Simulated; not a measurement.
# In₂O₃ with one F guest: a guest moving over a lattice plane, part 3 of 4

Aim: map the energy of In₂O₃ with one F guest (11 atoms in the cell, cell charge −1) over two coordinates, and find its wells, ridges and stiffness.

DFT LDA, scalar-relativistic, plane waves, PAW. The steps go on from the part before.

## Step 8: Grid point (1/6, 2/6) of the map's two axes

Contents of input.yaml:

```yaml
crystal:
  lattice:
    - [2.7304973793, 1.576453397, 4.7897588655]
    - [-2.7304973793, 1.576453397, 4.7897588655]
    - [0.0, -3.1529067939, 4.7897588655]
  atoms:
    - { symbol: In, position: [0.357681443, 0.357681443, 0.357681443] }
    - { symbol: In, position: [0.142318557, 0.142318557, 0.142318557] }
    - { symbol: In, position: [0.642318557, 0.642318557, 0.642318557] }
    - { symbol: In, position: [0.857681443, 0.857681443, 0.857681443] }
    - { symbol: O, position: [0.545537671, 0.954462329, 0.25] }
    - { symbol: O, position: [0.25, 0.545537671, 0.954462329] }
    - { symbol: O, position: [0.954462329, 0.25, 0.545537671] }
    - { symbol: O, position: [0.454462329, 0.045537671, 0.75] }
    - { symbol: O, position: [0.75, 0.454462329, 0.045537671] }
    - { symbol: O, position: [0.045537671, 0.75, 0.454462329] }
    - { symbol: F, position: [0.6961885409, 0.1232813505, 0.7899480172] }
total_charge: -1
basis:
  ecutwfc: 420
kpoints:
  mp_grid: { grid: [6, 6, 6] }
hamiltonian:
  xc: lda
  pseudopotentials: { kind: paw, paw: { folder: soft_1 } }
scf:
  occupations: { method: gaussian, width: 0.05 }
output:
  forces: true
  stress: true
  eigenvalues: true
  write_density: true
  write_potential: true
  elf: true
  volumetric_format: npy
```

The run is started by

```bash
$ dft run input.yaml --threads 4 --pin off --max-ram 8192MiB --backend cpu --events-out ev --progress --plain --runs-dir out
```

Standard output (excerpt; [...] marks lines left out):

```text
[...]
SCF converged after 11 iterations
Free energy (F): -25915.343022 eV
[...]
E sigma→0 (E₀):  -25915.342630 eV
Entropy (-TS):   -0.000786 eV (-0.071 meV/atom)
Fermi energy:    12.552282 eV
[...]
--- Forces (eV/Å), atoms counted from 1 ---
  atom   1  In     0.04610492    -0.61704013    -0.69303170
  atom   2  In     0.26261803     0.11487418     0.44347883
  atom   3  In    -0.52329478     0.48957186    -0.08739557
[...]
  atom   5  O      0.05629497    -3.42396360     1.11208542
  atom   6  O     -0.53917024     0.35319096    -0.49621864
  atom   7  O      2.77386506    14.82421488     7.37386200
  atom   8  O     -2.07684673    -1.69148077    -7.06133610
[...]
--- Stress (GPa, compression-positive) ---
      142.675576     -37.273211     -15.025366
      -37.273209      53.110165      20.081308
      -15.025356      20.081304      27.613626
  P = ⅓ Tr σ = 74.4665 GPa (744.665 kbar)
--- Band table (eV; the first three rows and the last of 112) ---
[...]
```

Run time: 34 s. Hardware: 4 threads of Arm Neoverse V2, shared host; peak memory 0.8 GiB.

## Step 9: Point (0/6, 3/6) of the map's two axes

input.yaml: that of step 8 with these lines changed.

```diff
@@ -16,3 +16,3 @@
     - { symbol: O, position: [0.045537671, 0.75, 0.454462329] }
-    - { symbol: F, position: [0.6961885409, 0.1232813505, 0.7899480172] }
+    - { symbol: F, position: [0.6961885409, 0.1232813505, 0.6232813505] }
 total_charge: -1
```

The run is started by

```bash
$ dft run input.yaml --threads 4 --pin off --max-ram 8192MiB --backend cpu --events-out ev --progress --plain --runs-dir out
```

Standard output (excerpt; [...] marks lines left out):

```text
Warning: <dir> the record states the generating functional pbe (its physics header spells it `PBE`), which answers neither for hamiltonian.xc's functional nor for the lda family's — results may be inconsistent (PPs are generated against a specific XC)
[...]
Warning: RAYON_NUM_THREADS=4 ignored (pool sized by the plan → 4); use --threads N
[...]
[... 3 set-up lines as earlier in the session ...]
[...]
  atom   2  In    -0.24884563    -0.35624312    -0.31121364
  atom   3  In     0.53196983    -0.01631648    -0.51281861
  atom   4  In    16.26132191   -11.86730232     9.15814209
  atom   5  O      0.03367266     0.18438099    -0.05904737
  atom   6  O      0.17857464     0.10263375    -0.40673304
  atom   7  O      1.51742260     4.16765671     6.12576551
  atom   8  O     -5.86589717   -11.40851196   -12.45759634
[...]
--- Stress (GPa, compression-positive) ---
       42.265750      -8.272225      23.441209
       -8.272227      44.581429      11.358450
       23.441207      11.358449      45.155062
  P = ⅓ Tr σ = 44.0007 GPa (440.007 kbar)
--- Band table (eV; the first three rows and the last of 112) ---
[...]
```

It took 36 s on 4 threads of Arm Neoverse V2, shared host; peak memory 0.79 GiB.

## Step 10: Grid point (5/6, 2/6) of the map's two axes

input.yaml: that of step 9 with these lines changed.

```diff
@@ -16,3 +16,3 @@
     - { symbol: O, position: [0.045537671, 0.75, 0.454462329] }
-    - { symbol: F, position: [0.6961885409, 0.1232813505, 0.6232813505] }
+    - { symbol: F, position: [0.6961885409, -0.5433853162, 1.4566146838] }
 total_charge: -1
@@ -31,5 +31 @@
   eigenvalues: true
-  write_density: true
-  write_potential: true
-  elf: true
-  volumetric_format: npy
```

The run is started by

```bash
$ dft run input.yaml --threads 4 --pin off --max-ram 8192MiB --backend cpu --events-out ev --progress --plain --runs-dir out
```

Standard output (excerpt; [...] marks lines left out):

```text
[...]
SCF converged after 10 iterations
Free energy (F): -25933.965938 eV
[...]
E sigma→0 (E₀):  -25933.964381 eV
Entropy (-TS):   -0.003114 eV (-0.283 meV/atom)
Fermi energy:    13.410875 eV
[...]
--- Forces (eV/Å), atoms counted from 1 ---
  atom   1  In     0.41395576     0.11037534     0.23913859
  atom   2  In     0.68247667     0.54623136    -0.27685275
  atom   3  In    -5.59697773    -2.76997102    10.87492576
[...]
  atom   5  O     -1.41945184     1.29808687     0.34289853
  atom   6  O     -0.12245189    -0.74217557    -0.07917666
  atom   7  O     16.44351354    -2.33954014     7.89730611
  atom   8  O      0.49430967    -0.36900366     0.20204049
[...]
--- Stress (GPa, compression-positive) ---
       43.805130      -3.652931       1.911780
       -3.652930      11.275697      -9.588647
        1.911780      -9.588647      32.988795
  P = ⅓ Tr σ = 29.3565 GPa (293.565 kbar)
--- Band table (eV; the first three rows and the last of 112) ---
[...]
```

Wall time 28 s (4 threads of Arm Neoverse V2, shared host); peak memory 0.77 GiB.

## Step 11: Grid point (5/6, 5/6) of the map's two axes

input.yaml: that of step 10 with these lines changed.

```diff
@@ -16,3 +16,3 @@
     - { symbol: O, position: [0.045537671, 0.75, 0.454462329] }
-    - { symbol: F, position: [0.6961885409, -0.5433853162, 1.4566146838] }
+    - { symbol: F, position: [0.6961885409, -1.0433853162, 1.4566146838] }
 total_charge: -1
@@ -31 +31,5 @@
   eigenvalues: true
+  write_density: true
+  write_potential: true
+  elf: true
+  volumetric_format: npy
```

The run is started by

```bash
$ dft run input.yaml --threads 4 --pin off --max-ram 8192MiB --backend cpu --events-out ev --progress --plain --runs-dir out
```

Standard output (excerpt; [...] marks lines left out):

```text
[...]
SCF converged after 11 iterations
Free energy (F): -25930.755502 eV
[...]
E sigma→0 (E₀):  -25930.753690 eV
Entropy (-TS):   -0.003622 eV (-0.329 meV/atom)
Fermi energy:    12.540144 eV
[...]
--- Forces (eV/Å), atoms counted from 1 ---
  atom   1  In    -1.52256020     0.36468153     0.40181727
  atom   2  In     0.81023311     0.41115543    -0.21703830
  atom   3  In     7.37118347   -12.22930627    -9.40958801
[...]
  atom   5  O     -1.72364188     2.12595210    -7.41586994
  atom   6  O     -0.23823198     0.23049294     0.42788152
  atom   7  O     -0.14664242    -0.06365754    -0.10267122
  atom   8  O     -7.38389227    -9.57894403     5.56237578
[...]
--- Stress (GPa, compression-positive) ---
       42.091785       0.517383      -0.669136
        0.517383      37.637405       2.380435
       -0.669135       2.380437      39.223897
  P = ⅓ Tr σ = 39.6510 GPa (396.510 kbar)
--- Band table (eV; the first three rows and the last of 112) ---
[...]
```

It took 31 s on 4 threads of Arm Neoverse V2, shared host; peak memory 0.81 GiB.

## Step 12: Variant: occupations.method methfessel_paxton, occupations.width 0.2, ecutwfc left out

input.yaml: that of step 11 with these lines changed.

```diff
@@ -18,4 +18,2 @@
 total_charge: -1
-basis:
-  ecutwfc: 420
 kpoints:
@@ -26,10 +24,6 @@
 scf:
-  occupations: { method: gaussian, width: 0.05 }
+  occupations: { method: methfessel_paxton, width: 0.2 }
 output:
   forces: true
+  eigenvalues: true
   stress: true
-  eigenvalues: true
-  write_density: true
-  write_potential: true
-  elf: true
-  volumetric_format: npy
```

The run is started by

```bash
$ dft run input.yaml --threads 4 --pin off --max-ram 8192MiB --backend cpu --events-out ev --progress --plain --runs-dir out
```

Standard output:

```text
Warning: <dir> the record states the generating functional pbe (its physics header spells it `PBE`), which answers neither for hamiltonian.xc's functional nor for the lda family's — results may be inconsistent (PPs are generated against a specific XC)
Warning: <dir> the record states the generating functional pbe (its physics header spells it `PBE`), which answers neither for hamiltonian.xc's functional nor for the lda family's — results may be inconsistent (PPs are generated against a specific XC)
Warning: <dir> the record states the generating functional pbe (its physics header spells it `PBE`), which answers neither for hamiltonian.xc's functional nor for the lda family's — results may be inconsistent (PPs are generated against a specific XC)
Warning: RAYON_NUM_THREADS=4 ignored (pool sized by the plan → 4); use --threads N
[... 8 set-up lines as earlier in the session ...]
Crystal: 11 atoms, lattice volume = 123.705 Å³
Basis set: ecut = 420 eV, 2417 PW (Γ)
Bands: 59, of which v1, the nominal top of the filled ones, is band 48 counted from 1 (47 counted from 0)
[... 2 set-up lines as earlier in the session ...]
k-points: 112 of 216 (time reversal used)
[... 13 set-up lines as earlier in the session ...]
SCF iter   1: F=—  HF=-25938.138542 eV  |F-HF|=—  |Δ(HF+E_count)|=         —  Δρ=1.90e-1  dr2=5.96e1  ethr=3.10e-3  ⟨swp⟩=6.6  Hψ=28116  notcnv=0
preconditioner: auto → Kerker (q_TF=auto, 2.615 Å⁻¹)  [metal: Δε(μ)=0.028 eV  Ē_g=16.791 eV  σ=0.200 eV  W_gap=0.12  n_scr=32 (ndim 8)  ℏωp=32.7 eV  f_vac=0.000  D(μ)=2.12/eV (n_scr^D=14)]
SCF iter   2: F=—  HF=-25933.525157 eV  |F-HF|=—  |Δ(HF+E_count)|=    4.61e0  S|Δr|=    0.00e0  Δρ=8.64e-2  dr2=1.56e1  ethr=3.10e-3  ⟨swp⟩=2.2  Hψ=13763  notcnv=0  defer=486
SCF iter   3: F=—  HF=-25931.334695 eV  |F-HF|=—  |Δ(HF+E_count)|=    2.19e0  S|Δr|=    0.00e0  Δρ=3.00e-2  dr2=2.12e0  ethr=3.10e-3  ⟨swp⟩=3.1  Hψ=12774  notcnv=0  defer=551
SCF iter   4: F=—  HF=-25930.820095 eV  |F-HF|=—  |Δ(HF+E_count)|=   5.15e-1  S|Δr|=    0.00e0  Δρ=1.13e-2  dr2=2.57e-1  ethr=2.21e-3  ⟨swp⟩=2.0  Hψ=8591  notcnv=0  defer=593
SCF iter   5: F=—  HF=-25930.768070 eV  |F-HF|=—  |Δ(HF+E_count)|=   5.20e-2  S|Δr|=    0.00e0  Δρ=5.44e-3  dr2=5.87e-2  ethr=2.67e-4  ⟨swp⟩=2.0  Hψ=6358  notcnv=0  defer=593
SCF iter   6: F=—  HF=-25930.753261 eV  |F-HF|=—  |Δ(HF+E_count)|=   1.48e-2  S|Δr|=    0.00e0  Δρ=1.52e-3  dr2=4.47e-3  ethr=6.12e-5  ⟨swp⟩=2.0  Hψ=7837  notcnv=0  defer=593
SCF iter   7: F=—  HF=-25930.752068 eV  |F-HF|=—  |Δ(HF+E_count)|=   1.19e-3  S|Δr|=    0.00e0  Δρ=4.42e-4  dr2=4.11e-4  ethr=4.65e-6  ⟨swp⟩=2.4  Hψ=10394  notcnv=0  defer=593
SCF iter   8: F=—  HF=-25930.751958 eV  |F-HF|=—  |Δ(HF+E_count)|=   1.09e-4  S|Δr|=    0.00e0  Δρ=1.31e-4  dr2=4.56e-5  ethr=4.28e-7  ⟨swp⟩=2.0  Hψ=8456  notcnv=0  defer=593
SCF iter   9: F=—  HF=-25930.751945 eV  |F-HF|=—  |Δ(HF+E_count)|=   1.34e-5  S|Δr|=    0.00e0  Δρ=4.46e-5  dr2=5.08e-6  ethr=4.75e-8  ⟨swp⟩=2.7  Hψ=10502  notcnv=0  defer=593
SCF iter  10: F=—  HF=-25930.751943 eV  |F-HF|=—  |Δ(HF+E_count)|=   1.52e-6  S|Δr|=    0.00e0  Δρ=1.56e-5  dr2=5.85e-7  ethr=5.29e-9  ⟨swp⟩=2.1  Hψ=10115  notcnv=0  defer=593
SCF iter  11: F=-25930.751943 eV  HF=-25930.751943 eV  |F-HF|=6.06e-8  |Δ(HF+E_count)|=   1.33e-7  S|Δr|=    0.00e0  Δρ=5.65e-6  dr2=8.24e-8  ethr=1.04e-10  ⟨swp⟩=12.5  Hψ=33818  notcnv=0
SCF 1 converged in 11 iterations: F = -25930.751943 eV  dr2 = 8.24e-8
SCF converged after 11 iterations
Stability not checked: this state was not tested for a lower state beside it, because cold or Methfessel-Paxton smearing, or corrected tetrahedra, fill the levels in a way that the test cannot read (fill_not_monotonic; see scf.lower_state_search)
Free energy (F): -25930.751943 eV
Harris-Foulkes:  -25930.751943 eV  (|F-HF|=6.06e-8)
Internal energy: -25930.754826 eV  (E = F + TS)
E sigma→0 (E₀):  -25930.752664 eV
Entropy (-TS):   0.002883 eV (0.262 meV/atom)
Fermi energy:    12.562689 eV
Step filling:    the computed levels leave a gap of 0.0029 eV = 0.0 smearing widths at the electron count; against every level under it full and every level over it empty, smearing changes F+E_penalty+E_count by +1.313 meV and its σ→0 estimate by +0.592 meV
--- Per-component energies (eV) ---
  E_band       = 114.388036
  E_kinetic    = 2143.033028
  E_local      = -6259.336486  (includes V_loc(G=0)·N_el)
  E_nonlocal   = 1760.958556
  E_hartree    = 2487.431964
  E_xc         = -1079.851478
  E_vxc        = -1022.225776  (∫ρ·V_xc dr)
  E_paw        = -17402.332400  (= ΣΔE_a)
  E_vpaw       = -1482.906282  (= ΣTr[D̂ρ^β])
  E_aug_tail   = 0.005445  (compensation charges beyond the density's cutoff)
  E_ewald      = -7582.496375
  E_core_change = 1.832919  (= ΣΔE_core)
  E_smearing   = 0.002883  (= −TS)
  E_closure    = -0.000000  (closes the sum)
  E_deformation_potential = -18.964011  (in the stress; not in F)
  Σ components = -25930.751943   (vs F -25930.751943, Δ=0.00e0)
--- Forces (eV/Å), atoms counted from 1 ---
  atom   1  In    -1.52383333     0.36434089     0.40466335
  atom   2  In     0.80809735     0.41144479    -0.21406920
  atom   3  In     7.37286579   -12.23041955    -9.41110789
  atom   4  In    -0.19007502    -0.53527243    -0.01591409
  atom   5  O     -1.71725982     2.12539788    -7.40983200
  atom   6  O     -0.23770563     0.22989825     0.42592278
  atom   7  O     -0.14587357    -0.06313953    -0.10262909
  atom   8  O     -7.37617684    -9.57489438     5.56161837
  atom   9  O     -0.25130037     0.46544846     0.00121153
  atom  10  O     10.33102296     1.21896492     4.33655910
  atom  11  F     -7.06976759    17.58824794     6.42372917
  max |Σ_I F_I| component: 1.52e-4 eV/Å
--- Stress (GPa, compression-positive) ---
       42.102224       0.509054      -0.674886
        0.509054      37.644917       2.385969
       -0.674885       2.385971      39.209425
  P = ⅓ Tr σ = 39.6522 GPa (396.522 kbar)
--- Band table (eV; the first three rows and the last of 112) ---
  k-point 0: bands = ["-15.1740", "-7.6808", "-7.3326", "-7.0762", "-6.9348", "-6.7484", "-6.0551", "-3.1864", "-2.8965", "-2.8417", "-2.6815", "-2.5972", "-2.5696", "-2.5029", "-2.4382", "-2.3821", "-2.3088", "-2.1937", "-2.1432", "-2.0652", "-1.9674", "-1.9461", "-1.7875", "-1.7608", "-1.6390", "-0.9963", "-0.9467", "2.7000", "2.9490", "3.7410", "4.9112", "5.1522", "5.8482", "6.5798", "6.7100", "6.9869", "7.7632", "7.9403", "8.1841", "8.8815", "9.0750", "9.2754", "9.3584", "9.5890", "9.6724", "9.7534", "11.3397", "11.8977", "12.4449", "15.5689", "16.1233", "16.7474", "18.7093", "18.8745", "19.0144", "19.3292", "19.7068", "19.8815", "20.1197"]
  k-point 1: bands = ["-15.1712", "-7.6465", "-7.3237", "-7.0674", "-6.9834", "-6.7773", "-6.0355", "-3.1781", "-2.9026", "-2.8627", "-2.6680", "-2.5979", "-2.5366", "-2.4848", "-2.4427", "-2.3875", "-2.3297", "-2.1985", "-2.1294", "-2.0624", "-1.9819", "-1.9123", "-1.8075", "-1.7515", "-1.6342", "-1.0770", "-1.0204", "2.7792", "3.0086", "3.7296", "4.9597", "5.1791", "5.8530", "6.5689", "6.8029", "7.1987", "7.6309", "7.8300", "8.4492", "8.7131", "8.8523", "9.0985", "9.2926", "9.4321", "9.6944", "9.7683", "11.7722", "11.9956", "12.5317", "15.8142", "16.1467", "16.5610", "17.8180", "18.3664", "19.2384", "19.6178", "19.9592", "20.0109", "20.2408"]
  k-point 2: bands = ["-15.1656", "-7.5462", "-7.3054", "-7.1505", "-7.0057", "-6.8385", "-5.9999", "-3.1613", "-2.9546", "-2.8460", "-2.6142", "-2.5981", "-2.5157", "-2.4699", "-2.4409", "-2.4068", "-2.3464", "-2.2045", "-2.1347", "-2.0635", "-1.9934", "-1.8773", "-1.7552", "-1.7333", "-1.6018", "-1.3030", "-1.1721", "2.9138", "3.2053", "3.7517", "4.9158", "5.2528", "5.9103", "6.5557", "6.8830", "7.2568", "7.6324", "8.0796", "8.2549", "8.5332", "8.7765", "8.9784", "9.1477", "9.2462", "9.6396", "9.8508", "11.6104", "12.3108", "13.4985", "15.7980", "16.0005", "16.3662", "17.3606", "17.9465", "18.9304", "19.5865", "19.7988", "19.9834", "20.5149"]
  k-point 111: bands = ["-15.1646", "-7.5160", "-7.2950", "-7.1459", "-7.0146", "-6.9502", "-5.9607", "-3.2191", "-2.9451", "-2.9199", "-2.7019", "-2.5811", "-2.5175", "-2.4903", "-2.4450", "-2.3300", "-2.2429", "-2.2278", "-2.1874", "-1.9515", "-1.9245", "-1.8322", "-1.7980", "-1.6649", "-1.4594", "-1.4063", "-1.2371", "2.8098", "3.2999", "3.8545", "5.1105", "5.3152", "6.2246", "6.4603", "6.7099", "7.2731", "7.3815", "7.6580", "7.9967", "8.2407", "8.7230", "8.9838", "9.3318", "9.4455", "9.6819", "9.9726", "11.2371", "12.3511", "13.9484", "14.7043", "16.9011", "16.9785", "17.7479", "18.0570", "19.2009", "19.2966", "19.5717", "20.0661", "21.2184"]
```

It took 28 s on 4 threads of Arm Neoverse V2, shared host; peak memory 0.78 GiB.

| run | ending | energy change | pressure (GPa) | gap (eV) | force (eV/Å) | cycles | time |
| --- | --- | --- | --- | --- | --- | --- | --- |
| step 11 | converged | 0 | 39.7 | 0.00 | 20.02 | 11 | 31 s |
| variant | converged | +0.1 meV/atom (σ→0) | 39.7 | 0.00 | 20.01 | 11 | 28 s |

Changing the smearing hardly moves the energy: +0.1 meV/atom.

## Step 13: Point (5/6, 3/6) of the map's two axes

input.yaml: that of step 11 with these lines changed.

```diff
@@ -16,3 +16,3 @@
     - { symbol: O, position: [0.045537671, 0.75, 0.454462329] }
-    - { symbol: F, position: [0.6961885409, -1.0433853162, 1.4566146838] }
+    - { symbol: F, position: [0.6961885409, -0.7100519828, 1.4566146838] }
 total_charge: -1
```

The run is started by

```bash
$ dft run input.yaml --threads 4 --pin off --max-ram 8192MiB --backend cpu --events-out ev --progress --plain --runs-dir out
```

Standard output (excerpt; [...] marks lines left out):

```text
[...]
SCF converged after 12 iterations
Free energy (F): -25936.995878 eV
[...]
E sigma→0 (E₀):  -25936.994627 eV
Entropy (-TS):   -0.002503 eV (-0.228 meV/atom)
Fermi energy:    12.228022 eV
[...]
--- Forces (eV/Å), atoms counted from 1 ---
  atom   1  In    -0.28909868    -0.34760450    -0.06941195
  atom   2  In     0.34225957     0.48959846    -0.59679313
  atom   3  In     0.11404776    -0.23797715     0.47365895
[...]
  atom   5  O      0.22525640     0.06947905     0.02196146
  atom   6  O     -0.08626193    -0.09581600    -0.21942325
  atom   7  O      5.38138873     0.65473328     9.32347738
  atom   8  O      0.34075771    -5.30751665    -2.09389657
[...]
--- Stress (GPa, compression-positive) ---
        8.061395      -1.955826      11.610999
       -1.955827      23.508204      -0.014266
       11.611000      -0.014265      23.909509
  P = ⅓ Tr σ = 18.4930 GPa (184.930 kbar)
--- Band table (eV; the first three rows and the last of 112) ---
[...]
```

It took 35 s on 4 threads of Arm Neoverse V2, shared host; peak memory 0.8 GiB.

## Step 14: Grid point (1/6, 1/6) of the map's two axes

input.yaml: that of step 13 with these lines changed.

```diff
@@ -16,3 +16,3 @@
     - { symbol: O, position: [0.045537671, 0.75, 0.454462329] }
-    - { symbol: F, position: [0.6961885409, -0.7100519828, 1.4566146838] }
+    - { symbol: F, position: [0.6961885409, 0.2899480172, 0.7899480172] }
 total_charge: -1
```

The run is started by

```bash
$ dft run input.yaml --threads 4 --pin off --max-ram 8192MiB --backend cpu --events-out ev --progress --plain --runs-dir out
```

Standard output (excerpt; [...] marks lines left out):

```text
Warning: <dir> the record states the generating functional pbe (its physics header spells it `PBE`), which answers neither for hamiltonian.xc's functional nor for the lda family's — results may be inconsistent (PPs are generated against a specific XC)
[...]
Warning: RAYON_NUM_THREADS=4 ignored (pool sized by the plan → 4); use --threads N
[...]
[... 3 set-up lines as earlier in the session ...]
[...]
  atom   2  In     0.11164340     0.34032846     0.09573643
  atom   3  In   -13.64975113    10.51584782     8.37695834
  atom   4  In     3.12982056    -1.87433758    -1.64328193
  atom   5  O      1.01561056    -1.16513437     0.08501316
  atom   6  O     -2.68555935    -0.55360562    -0.21467900
  atom   7  O     12.99534396    17.01111959    -2.13693154
  atom   8  O      0.16106480    -0.03640520    -0.02124663
[...]
--- Stress (GPa, compression-positive) ---
       52.100042       4.308421     -18.360849
        4.308420      52.144531       8.705771
      -18.360850       8.705771      18.548368
  P = ⅓ Tr σ = 40.9310 GPa (409.310 kbar)
--- Band table (eV; the first three rows and the last of 112) ---
[...]
```

It took 40 s on 4 threads of Arm Neoverse V2, shared host; peak memory 0.81 GiB.

## Step 15: All points together

24 points were computed, and 12 have no value (skipped by design, atoms too close, or no result). Energies in eV, from the lowest computed point:

| place of F11 along a2 ↓, place of F11 along a1 → | 0/6 | 1/6 | 2/6 | 3/6 | 4/6 | 5/6 |
| --- | --- | --- | --- | --- | --- | --- |
| 5/6 | – | – | – | 19.4 | 3.3 | 6.2 |
| 4/6 | 12.9 | 16.9 | 43.2 | – | 11.1 | 2.4 |
| 3/6 | 8.0 | – | – | 11.8 | 5.1 | 0.0 |
| 2/6 | 6.9 | 21.7 | – | 29.0 | 1.9 | 3.0 |
| 1/6 | – | 6.5 | 7.2 | 46.1 | 25.4 | – |
| 0/6 | – | – | 2.9 | 5.5 | 13.0 | – |

The largest force on an atom (eV/Å) at each point:

```tsv
place of F11 along a2 ↓, place of F11 along a1 →	0/6	1/6	2/6	3/6	4/6	5/6
5/6	–	–	–	75	19	20
4/6	29	40	249	–	25	16
3/6	22	–	–	27	18	11
2/6	19	97	–	103	16	21
1/6	–	25	31	257	115	–
0/6	–	–	17	17	48	–
```

(Part 3 of 4 ends here.)
